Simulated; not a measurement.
# F on a Pd(111) slab cut from the Fm-3m phase: an adsorbate moved over the surface

Aim: map the energy of F on a Pd(111) slab cut from the Fm-3m phase (3 atoms of substrate and one adsorbate in a 1 × 1 cell) over two coordinates, and find its wells, ridges and stiffness.

Computed with an electronic-structure code (DFT LDA, scalar-relativistic, plane waves, PAW, unless a step's input says otherwise).

5 further runs of the same task are left out: 1 that didn't finish, 4 set aside as unsound or not needed.

### Step 1. Starting point

Symmetry: Fm-3m, No. 225, cubic system. The conventional cell has a = 3.839 Å, b = 3.839 Å, c = 3.839 Å, α = 90.00°, β = 90.00°, γ = 90.00°. Pd (site symmetry m-3m) is surrounded by 12 Pd at 2.71 Å.

As a file:

```cif
data_structure
_symmetry_space_group_name_H-M 'P 1'
_symmetry_Int_Tables_number 1
_cell_length_a 2.7147
_cell_length_b 2.7147
_cell_length_c 2.7147
_cell_angle_alpha 60.000
_cell_angle_beta 60.000
_cell_angle_gamma 60.000
_cell_volume 14.15
loop_
_atom_site_label
_atom_site_type_symbol
_atom_site_fract_x
_atom_site_fract_y
_atom_site_fract_z
_atom_site_occupancy
Pd1 Pd 0.00000 0.00000 0.00000 1
```

It is the result of an earlier relaxation at this level (volume 14.15 Å³/atom; gap on the mesh: none (metal)).

### Step 2. The clean substrate in the cell of the map

A dipole layer in the vacuum cancels the field that periodic copies would set up if the slab's two faces differ.

File input.yaml:

```yaml
crystal:
  lattice:
    - [2.7147214803, 0.0, 0.0]
    - [-1.3573607402, 2.3510177662, 0.0]
    - [0.0, 0.0, 19.9331216155]
  atoms:
    - { symbol: Pd, position: [0.6666666667, 0.3333333333, 0.2006710277] }
    - { symbol: Pd, position: [0.3333333333, 0.6666666667, 0.3118709115] }
    - { symbol: Pd, position: [0.0, 0.0, 0.4230707953] }
basis:
  ecutwfc: 420
kpoints:
  mp_grid: { grid: [12, 12, 1] }
hamiltonian:
  xc: lda
scf:
  occupations: { method: gaussian, width: 0.1 }
output:
  forces: true
  eigenvalues: true
efield:
  axis: 3
  dipole_correction: true
  ramp_width: 0.04
```

Started as:

```console
$ dft run input.yaml --threads 1 --pin off --max-ram 3072MiB --backend cpu --events-out ev --progress --plain --runs-dir out
```

The program printed, shortened:

```text
Warning: RAYON_NUM_THREADS=1 ignored (pool sized by the plan → 1); use --threads N
[...]
Pseudopotentials: kind: paw
Pseudopotential: Pd, paw, valence charge 18, recommended cutoff 420 eV (normal), Pd.paw
Functional definition: SPW92
[...]
Crystal: 3 atoms, lattice volume = 127.220 Å³
Basis set: ecut = 420 eV, 2509 PW (Γ)
Bands: 33, of which v1, the nominal top of the filled ones, is band 27 counted from 1 (26 counted from 0)
Symmetry: 6 space group operations
k-points: 19 of 144 (time reversal used)
[...]
SCF iter   1: F=—  HF=-20532.299015 eV  |F-HF|=—  |Δ(HF+E_count)|=         —  Δρ=1.43e-2  dr2=6.68e-1  ethr=1.77e-3  p=0.000 e·Å  D=3.85e-6 V/Å  ΔV_dip=-0.00 eV  dr2_dipole=4.92e-7  V_vac-E_F(+/−)=5.14/5.14 eV  ⟨swp⟩=8.7  Hψ=2979  notcnv=0
[...]
SCF iter  10: F=-20532.243757 eV  HF=-20532.243757 eV  |F-HF|=1.32e-8  |Δ(HF+E_count)|=   4.29e-8  Δρ=2.97e-6  dr2=2.24e-8  ethr=1.85e-10  p=0.000 e·Å  D=2.24e-6 V/Å  ΔV_dip=-0.00 eV  dr2_dipole=2.46e-12  V_vac-E_F(+/−)=5.72/5.72 eV  ⟨swp⟩=11.4  Hψ=2914  notcnv=0
[...]
SCF converged after 10 iterations
Free energy (F): -20532.243757 eV
[...]
E sigma→0 (E₀):  -20532.222567 eV
Entropy (-TS):   -0.042380 eV (-14.127 meV/atom)
Fermi energy:    3.056001 eV
Dipole field:    D = -0.000000 V/Å  (p = -0.000000 e·Å, saw-weighted, corrected)
Work function:   Φ+ = 5.7202 eV   Φ− = 5.7202 eV
Levels:          The Fermi level and band energies are counted from a zero that moves with the ramp; work functions are not
[...]
--- Forces (eV/Å), atoms counted from 1 ---
  atom   1  Pd    -0.00000000    -0.00000000     0.00474088
  atom   2  Pd     0.00000000     0.00000000     0.00025597
  atom   3  Pd     0.00000000     0.00000000    -0.00453522
[...]
--- Band table (eV; the first three rows and the last of 19) ---
[...]
```

It took 13 s on 1 thread of Arm Neoverse N1, shared host; peak memory 0.31 GiB.

From the log: work function 5.72 eV.

### Step 3. Setting up the map

Atoms count from 1 in the order of the input.

F is moved over the surface cell; relaxed at each place: the height of the adsorbate's atoms; substrate rigid; the origin of the map has the adsorbate above Pd3.

- position of F4 along the first surface vector, from above Pd3: 6 values from 0.000 to 0.833, periodic
- position of F4 along the second surface vector, from above Pd3: 6 values from 0.000 to 0.833, periodic

Relaxed at each point: the height of the adsorbate's atoms; substrate rigid. Points are written as (first, second).

The two vectors of the plane (Å): (2.715, 0.000, 0.000); (-1.357, 2.351, 0.000).

Of the runs on the grid, 8 are shown in the steps below; the others differ only in the two coordinates.

### Step 4. Grid point (0/6, 0/6) of the map's two axes

Changes to input.yaml since step 2:

```diff
@@ -9,2 +9,3 @@
     - { symbol: Pd, position: [0.0, 0.0, 0.4230707953] }
+    - { symbol: F, position: [0.0, 0.0, 0.5213995989] }
 basis:
@@ -20,2 +21,7 @@
   eigenvalues: true
+relax:
+  adjacent_minimum: "off"
+  f_tol: 0.025
+  max_steps: 16
+  constraints: [{ sites: [0, 1, 2] }, { sites: [3], fix: xy }]
 efield:
```

Started as:

```console
$ dft run input.yaml --threads 1 --pin off --max-ram 3072MiB --backend cpu --events-out ev --progress --plain --runs-dir out
```

The program printed, shortened:

```text
Warning: RAYON_NUM_THREADS=1 ignored (pool sized by the plan → 1); use --threads N
[...]
[... 2 set-up lines as earlier in the session ...]
Pseudopotential: F, paw, valence charge 7, recommended cutoff 420 eV (normal), F.paw
[... 1 set-up line as earlier in the session ...]
[...]
Crystal: 4 atoms, lattice volume = 127.220 Å³
Basis set: ecut = 420 eV, 2509 PW (Γ)
Bands: 37, of which v1, the nominal top of the filled ones, is band 31 counted from 1 (30 counted from 0)
[... 1 set-up line as earlier in the session ...]
Space group: P3m1 (ITA 156), of the structure as read, at distance tolerance 5.0e-5 Å
k-points: 19 of 144 (time reversal used)
[...]
SCF iter   1: F=—  HF=-21324.840936 eV  |F-HF|=—  |Δ(HF+E_count)|=         —  Δρ=6.12e-2  dr2=1.93e1  ethr=1.77e-3  p=-0.177 e·Å  D=-2.52e-1 V/Å  ΔV_dip=5.03 eV  dr2_dipole=7.59e0  V_vac-E_F(+/−)=10.20/5.17 eV  ⟨swp⟩=10.1  Hψ=3892  notcnv=0
[...]
Dipole field:    D = -0.202547 V/Å  (p = -0.142404 e·Å, saw-weighted, corrected)
Work function:   Φ+ = 9.5977 eV   Φ− = 5.5604 eV
Levels:          The Fermi level and band energies are counted from a zero that moves with the ramp; work functions are not
[...]
--- Forces (eV/Å), atoms counted from 1 ---
  atom   1  Pd    -0.00000000    -0.00000000    -0.00461730
  atom   2  Pd    -0.00000000    -0.00000000     0.17020362
  atom   3  Pd     0.00000000     0.00000000    -0.16752353
  atom   4  F     -0.00000000    -0.00000000     0.00141172
[...]
--- Band table (eV; the first three rows and the last of 19) ---
[...]
--- Relaxed structure (5 steps of the walk, 5 accepted, 0 SCFs on fresh bases) ---
  F+E_penalty+E_count = -21324.70088364 eV   max|allowed force component| = 1.412e-3 eV/Å
  atoms:
    - { symbol: Pd, position: [0.6666666666666667, 0.33333333333333326, 0.20067102769999998] }
    - { symbol: Pd, position: [0.3333333333333333, 0.6666666666666666, 0.31187091149999996] }
    - { symbol: Pd, position: [0.0, 0.0, 0.4230707952999999] }
    - { symbol: F, position: [0.0, 0.0, 0.5156321395540648] }
```

Run time: 77 s. Hardware: 1 thread of Arm Neoverse N1, shared host; peak memory 0.35 GiB.

Relaxation path:

| step | E - E(step 1) (eV/cell) | largest force component (eV/Å) |
| --- | --- | --- |
| 1 | 0.0000 | 1.9794 |
| 2 | -0.1164 | 0.7214 |
| 3 | -0.1276 | 0.2077 |
| 4 | -0.1285 | 0.0016 |
| 5 | -0.1285 | 0.0014 |

Step 1 is the start.

Atoms 1, 2, 3 (counted from 1; the input counts from 0) are held at their places.

This gives work function 9.60 eV (top face), 5.56 eV (bottom face); dipole along +c -0.142 e·Å per cell.

### Step 5. Point (0/6, 2/6) of the map's two axes

Changes to input.yaml since step 4:

```diff
@@ -9,3 +9,3 @@
     - { symbol: Pd, position: [0.0, 0.0, 0.4230707953] }
-    - { symbol: F, position: [0.0, 0.0, 0.5213995989] }
+    - { symbol: F, position: [0.0, 0.3333333333, 0.504595233] }
 basis:
```

Started as:

```console
$ dft run input.yaml --threads 1 --pin off --max-ram 3072MiB --backend cpu --events-out ev --progress --plain --runs-dir out
```

The program printed, shortened:

```text
[...]
relax step   4: F+E_penalty+E_count = -21324.63054055 eV  Δ(F+E_penalty+E_count) = -2.753e-6 eV  max|allowed force component| = 8.855e-3 eV/Å  Δτ_max = 0.0000 Å  (4 SCF iters, accepted)
SCF converged after 4 iterations
Free energy (F): -21324.630541 eV
[...]
E sigma→0 (E₀):  -21324.613054 eV
Entropy (-TS):   -0.034972 eV (-8.743 meV/atom)
Fermi energy:    2.434579 eV
Dipole field:    D = -0.187162 V/Å  (p = -0.131587 e·Å, saw-weighted, corrected)
Work function:   Φ+ = 9.4055 eV   Φ− = 5.6750 eV
Levels:          The Fermi level and band energies are counted from a zero that moves with the ramp; work functions are not
[...]
--- Forces (eV/Å), atoms counted from 1 ---
  atom   1  Pd    -0.00339276     0.02613735    -0.01260217
  atom   2  Pd    -0.14290958    -0.03895215     0.21564029
  atom   3  Pd     0.26736484    -0.12364349    -0.21061058
  atom   4  F     -0.12109730     0.13649748     0.00885497
[...]
--- Band table (eV; the first three rows and the last of 74) ---
[...]
--- Relaxed structure (4 steps of the walk, 4 accepted, 0 SCFs on fresh bases) ---
  F+E_penalty+E_count = -21324.63054055 eV   max|allowed force component| = 8.855e-3 eV/Å
  atoms:
    - { symbol: Pd, position: [0.6666666667000001, 0.3333333333, 0.20067102770000003] }
    - { symbol: Pd, position: [0.3333333333, 0.6666666667, 0.31187091150000007] }
    - { symbol: Pd, position: [0.0, 0.0, 0.4230707953] }
    - { symbol: F, position: [0.0, 0.3333333333, 0.5065187777340121] }
```

Run time: 3.9 min. Hardware: 1 thread of Arm Neoverse N1, shared host; peak memory 0.51 GiB.

The relaxation lowered the energy by 0.014 eV over 4 steps; the largest move was 0.04 Å.

This gives work function 9.41 eV (top face), 5.67 eV (bottom face); dipole along +c -0.132 e·Å per cell.

### Step 6. Grid point (2/6, 4/6) of the map's two axes

Changes to input.yaml since step 5:

```diff
@@ -9,3 +9,3 @@
     - { symbol: Pd, position: [0.0, 0.0, 0.4230707953] }
-    - { symbol: F, position: [0.0, 0.3333333333, 0.504595233] }
+    - { symbol: F, position: [0.3333333333, 0.6666666667, 0.4784248339] }
 basis:
```

Started as:

```console
$ dft run input.yaml --threads 1 --pin off --max-ram 3072MiB --backend cpu --events-out ev --progress --plain --runs-dir out
```

The program printed, shortened:

```text
[...]
relax step   6: F+E_penalty+E_count = -21324.52959857 eV  Δ(F+E_penalty+E_count) = -6.989e-8 eV  max|allowed force component| = 1.496e-3 eV/Å  Δτ_max = 0.0000 Å  (2 SCF iters, accepted)
SCF converged after 2 iterations
Free energy (F): -21324.529599 eV
[...]
E sigma→0 (E₀):  -21324.500536 eV
Entropy (-TS):   -0.058124 eV (-14.531 meV/atom)
Fermi energy:    2.681335 eV
Dipole field:    D = -0.162588 V/Å  (p = -0.114310 e·Å, saw-weighted, corrected)
Work function:   Φ+ = 8.8930 eV   Φ− = 5.6522 eV
Levels:          The Fermi level and band energies are counted from a zero that moves with the ramp; work functions are not
[...]
--- Forces (eV/Å), atoms counted from 1 ---
  atom   1  Pd    -0.00000000    -0.00000000     0.05739734
  atom   2  Pd    -0.00000000    -0.00000000     0.06331242
  atom   3  Pd     0.00000000     0.00000000    -0.12125186
  atom   4  F     -0.00000000    -0.00000000     0.00149581
[...]
--- Band table (eV; the first three rows and the last of 19) ---
[...]
--- Relaxed structure (6 steps of the walk, 6 accepted, 0 SCFs on fresh bases) ---
  F+E_penalty+E_count = -21324.52959857 eV   max|allowed force component| = 1.496e-3 eV/Å
  atoms:
    - { symbol: Pd, position: [0.6666666666666667, 0.33333333333333326, 0.20067102769999998] }
    - { symbol: Pd, position: [0.3333333333333333, 0.6666666666666665, 0.31187091149999996] }
    - { symbol: Pd, position: [-1.850371707600888e-17, -3.238150488543892e-17, 0.4230707952999999] }
    - { symbol: F, position: [0.3333333333333333, 0.6666666666666665, 0.4992015830465239] }
```

Run time: 1.7 min. Hardware: 1 thread of Arm Neoverse N1, shared host; peak memory 0.35 GiB.

Over 6 steps the energy fell by 1.181 eV, and no atom moved more than 0.41 Å.

Read from this run: work function 8.89 eV (top face), 5.65 eV (bottom face); dipole along +c -0.114 e·Å per cell.

### Step 7. Point (0/6, 1/6) of the map's two axes

Changes to input.yaml since step 6:

```diff
@@ -9,3 +9,3 @@
     - { symbol: Pd, position: [0.0, 0.0, 0.4230707953] }
-    - { symbol: F, position: [0.3333333333, 0.6666666667, 0.4784248339] }
+    - { symbol: F, position: [0.0, 0.1666666667, 0.5136254293] }
 basis:
```

Started as:

```console
$ dft run input.yaml --threads 1 --pin off --max-ram 3072MiB --backend cpu --events-out ev --progress --plain --runs-dir out
```

The program printed, shortened:

```text
[...]
relax step   3: F+E_penalty+E_count = -21324.65419321 eV  Δ(F+E_penalty+E_count) = -2.469e-5 eV  max|allowed force component| = 2.567e-4 eV/Å  Δτ_max = 0.0015 Å  (5 SCF iters, accepted)
SCF converged after 5 iterations
Free energy (F): -21324.654193 eV
[...]
E sigma→0 (E₀):  -21324.637092 eV
Entropy (-TS):   -0.034203 eV (-8.551 meV/atom)
Fermi energy:    2.359106 eV
Dipole field:    D = -0.204245 V/Å  (p = -0.143597 e·Å, saw-weighted, corrected)
Work function:   Φ+ = 9.6751 eV   Φ− = 5.6040 eV
Levels:          The Fermi level and band energies are counted from a zero that moves with the ramp; work functions are not
[...]
--- Forces (eV/Å), atoms counted from 1 ---
  atom   1  Pd     0.00164565     0.02931653    -0.01263290
  atom   2  Pd    -0.01178858    -0.00014285     0.17894933
  atom   3  Pd    -0.07434530     0.10447100    -0.16484535
  atom   4  F      0.08449640    -0.13366161     0.00025670
[...]
--- Band table (eV; the first three rows and the last of 74) ---
[...]
--- Relaxed structure (3 steps of the walk, 3 accepted, 0 SCFs on fresh bases) ---
  F+E_penalty+E_count = -21324.65419321 eV   max|allowed force component| = 2.567e-4 eV/Å
  atoms:
    - { symbol: Pd, position: [0.6666666667000001, 0.3333333333, 0.20067102770000003] }
    - { symbol: Pd, position: [0.3333333333, 0.6666666667, 0.31187091150000007] }
    - { symbol: Pd, position: [0.0, 0.0, 0.4230707953] }
    - { symbol: F, position: [0.0, 0.1666666667, 0.5133951491802827] }
```

Run time: 2.8 min. Hardware: 1 thread of Arm Neoverse N1, shared host; peak memory 0.49 GiB.

The relaxation lowered the energy by 0.000 eV over 3 steps; the largest move was 0.00 Å.

This gives work function 9.68 eV (top face), 5.60 eV (bottom face); dipole along +c -0.144 e·Å per cell.

### Step 8. Variant: xc_grid 3

Changes to input.yaml since step 7:

```diff
@@ -9,5 +9,6 @@
     - { symbol: Pd, position: [0.0, 0.0, 0.4230707953] }
-    - { symbol: F, position: [0.0, 0.1666666667, 0.5136254293] }
+    - { symbol: F, position: [0.0, 0.1666666667, 0.5133951492] }
 basis:
   ecutwfc: 420
+  xc_grid: 3
 kpoints:
@@ -21,7 +22,2 @@
   eigenvalues: true
-relax:
-  adjacent_minimum: "off"
-  f_tol: 0.025
-  max_steps: 16
-  constraints: [{ sites: [0, 1, 2] }, { sites: [3], fix: xy }]
 efield:
```

Started as:

```console
$ dft run input.yaml --threads 1 --pin off --max-ram 3072MiB --backend cpu --events-out ev --progress --plain --runs-dir out
```

The program printed, shortened:

```text
Warning: RAYON_NUM_THREADS=1 ignored (pool sized by the plan → 1); use --threads N
[...]
[... 4 set-up lines as earlier in the session ...]
[...]
Crystal: 4 atoms, lattice volume = 127.220 Å³
Basis set: ecut = 420 eV, 2509 PW (Γ), exchange–correlation on 60×60×405 points (27 copies of the dense FFT grid, shifted against one another)
Bands: 37, of which v1, the nominal top of the filled ones, is band 31 counted from 1 (30 counted from 0)
Symmetry: 1 space group operations
Space group: P1 (ITA 1), of the structure as read, at distance tolerance 5.0e-5 Å
k-points: 74 of 144 (time reversal used)
[...]
SCF iter  13: F=-21324.654125 eV  HF=-21324.654125 eV  |F-HF|=1.49e-7  |Δ(HF+E_count)|=   1.67e-8  Δρ=4.11e-6  dr2=2.11e-8  ethr=1.64e-10  p=-0.144 e·Å  D=-2.04e-1 V/Å  ΔV_dip=4.08 eV  dr2_dipole=2.31e-9  V_vac-E_F(+/−)=9.68/5.60 eV  ⟨swp⟩=12.5  Hψ=15776  notcnv=0
[...]
SCF converged after 13 iterations
Free energy (F): -21324.654125 eV
[...]
E sigma→0 (E₀):  -21324.637024 eV
Entropy (-TS):   -0.034202 eV (-8.551 meV/atom)
Fermi energy:    2.359440 eV
Dipole field:    D = -0.204553 V/Å  (p = -0.143814 e·Å, saw-weighted, corrected)
Work function:   Φ+ = 9.6784 eV   Φ− = 5.6010 eV
Levels:          The Fermi level and band energies are counted from a zero that moves with the ramp; work functions are not
[...]
--- Forces (eV/Å), atoms counted from 1 ---
  atom   1  Pd     0.00164703     0.02931902    -0.01284990
  atom   2  Pd    -0.01179501    -0.00013767     0.17872887
  atom   3  Pd    -0.07431211     0.10443105    -0.16502800
  atom   4  F      0.08446460    -0.13361919    -0.00099807
[...]
--- Band table (eV; the first three rows and the last of 74) ---
[...]
```

Run time: 69 s. Hardware: 1 thread of Arm Neoverse N1, shared host; peak memory 0.47 GiB.

```
    run     ending  energy change  gap (eV)  force (eV/Å)  cycles     time
 step 7  converged              0      0.00          0.21       -  2.8 min
variant  converged   0.0 meV/atom      0.00          0.21      13     69 s
```

Changing the numerical grids leaves the energy as it was (0.0 meV/atom).

### Step 9. The run at (0/6, 3/6) of the map's two axes

Changes to input.yaml since step 7:

```diff
@@ -9,3 +9,3 @@
     - { symbol: Pd, position: [0.0, 0.0, 0.4230707953] }
-    - { symbol: F, position: [0.0, 0.1666666667, 0.5136254293] }
+    - { symbol: F, position: [0.0, 0.5, 0.4904650955] }
 basis:
```

Started as:

```console
$ dft run input.yaml --threads 1 --pin off --max-ram 3072MiB --backend cpu --events-out ev --progress --plain --runs-dir out
```

The program printed, shortened:

```text
Warning: RAYON_NUM_THREADS=1 ignored (pool sized by the plan → 1); use --threads N
[...]
[... 4 set-up lines as earlier in the session ...]
[...]
Crystal: 4 atoms, lattice volume = 127.220 Å³
Basis set: ecut = 420 eV, 2509 PW (Γ)
Bands: 37, of which v1, the nominal top of the filled ones, is band 31 counted from 1 (30 counted from 0)
Symmetry: 2 space group operations
Space group: Cm (ITA 8), of the structure as read, at distance tolerance 5.0e-5 Å
k-points: 43 of 144 (time reversal used)
[...]
SCF iter   1: F=—  HF=-21324.610749 eV  |F-HF|=—  |Δ(HF+E_count)|=         —  Δρ=1.44e-2  dr2=2.64e-1  ethr=1.77e-3  p=-0.057 e·Å  D=-8.14e-2 V/Å  ΔV_dip=1.62 eV  dr2_dipole=5.45e-2  V_vac-E_F(+/−)=6.93/5.31 eV  ⟨swp⟩=9.8  Hψ=8379  notcnv=0
[...]
Fermi energy:    2.860743 eV
Dipole field:    D = -0.136450 V/Å  (p = -0.095933 e·Å, saw-weighted, corrected)
Work function:   Φ+ = 8.3724 eV   Φ− = 5.6527 eV
Levels:          The Fermi level and band energies are counted from a zero that moves with the ramp; work functions are not
[...]
--- Forces (eV/Å), atoms counted from 1 ---
  atom   1  Pd    -0.02247422    -0.01297550     0.02264724
  atom   2  Pd    -0.30593692    -0.17663276     0.30178931
  atom   3  Pd     0.44700835     0.25808039    -0.31871848
  atom   4  F     -0.11859178    -0.06846900    -0.00397576
[...]
--- Band table (eV; the first three rows and the last of 43) ---
[...]
--- Relaxed structure (5 steps of the walk, 5 accepted, 0 SCFs on fresh bases) ---
  F+E_penalty+E_count = -21324.76731054 eV   max|allowed force component| = 3.976e-3 eV/Å
  atoms:
    - { symbol: Pd, position: [0.6666666667000001, 0.33333333335000004, 0.2006710277] }
    - { symbol: Pd, position: [0.33333333330000003, 0.6666666666500001, 0.3118709115] }
    - { symbol: Pd, position: [0.0, 0.0, 0.42307079529999997] }
    - { symbol: F, position: [0.0, 0.5, 0.49864878153445624] }
```

It took 3 min on 1 thread of Arm Neoverse N1, shared host; peak memory 0.41 GiB.

Relaxation path:

| step | E - E(step 1) (eV/cell) | largest force component (eV/Å) |
| --- | --- | --- |
| 1 | 0.0000 | 2.7079 |
| 2 | -0.1581 | 1.1376 |
| 3 | -0.2003 | 0.1515 |
| 4 | -0.2012 | 0.0040 |
| 5 | -0.2012 | 0.0040 |

Step 1 is the start.

From the log: work function 8.37 eV (top face), 5.65 eV (bottom face); dipole along +c -0.096 e·Å per cell.

[end of part 1 of 2]
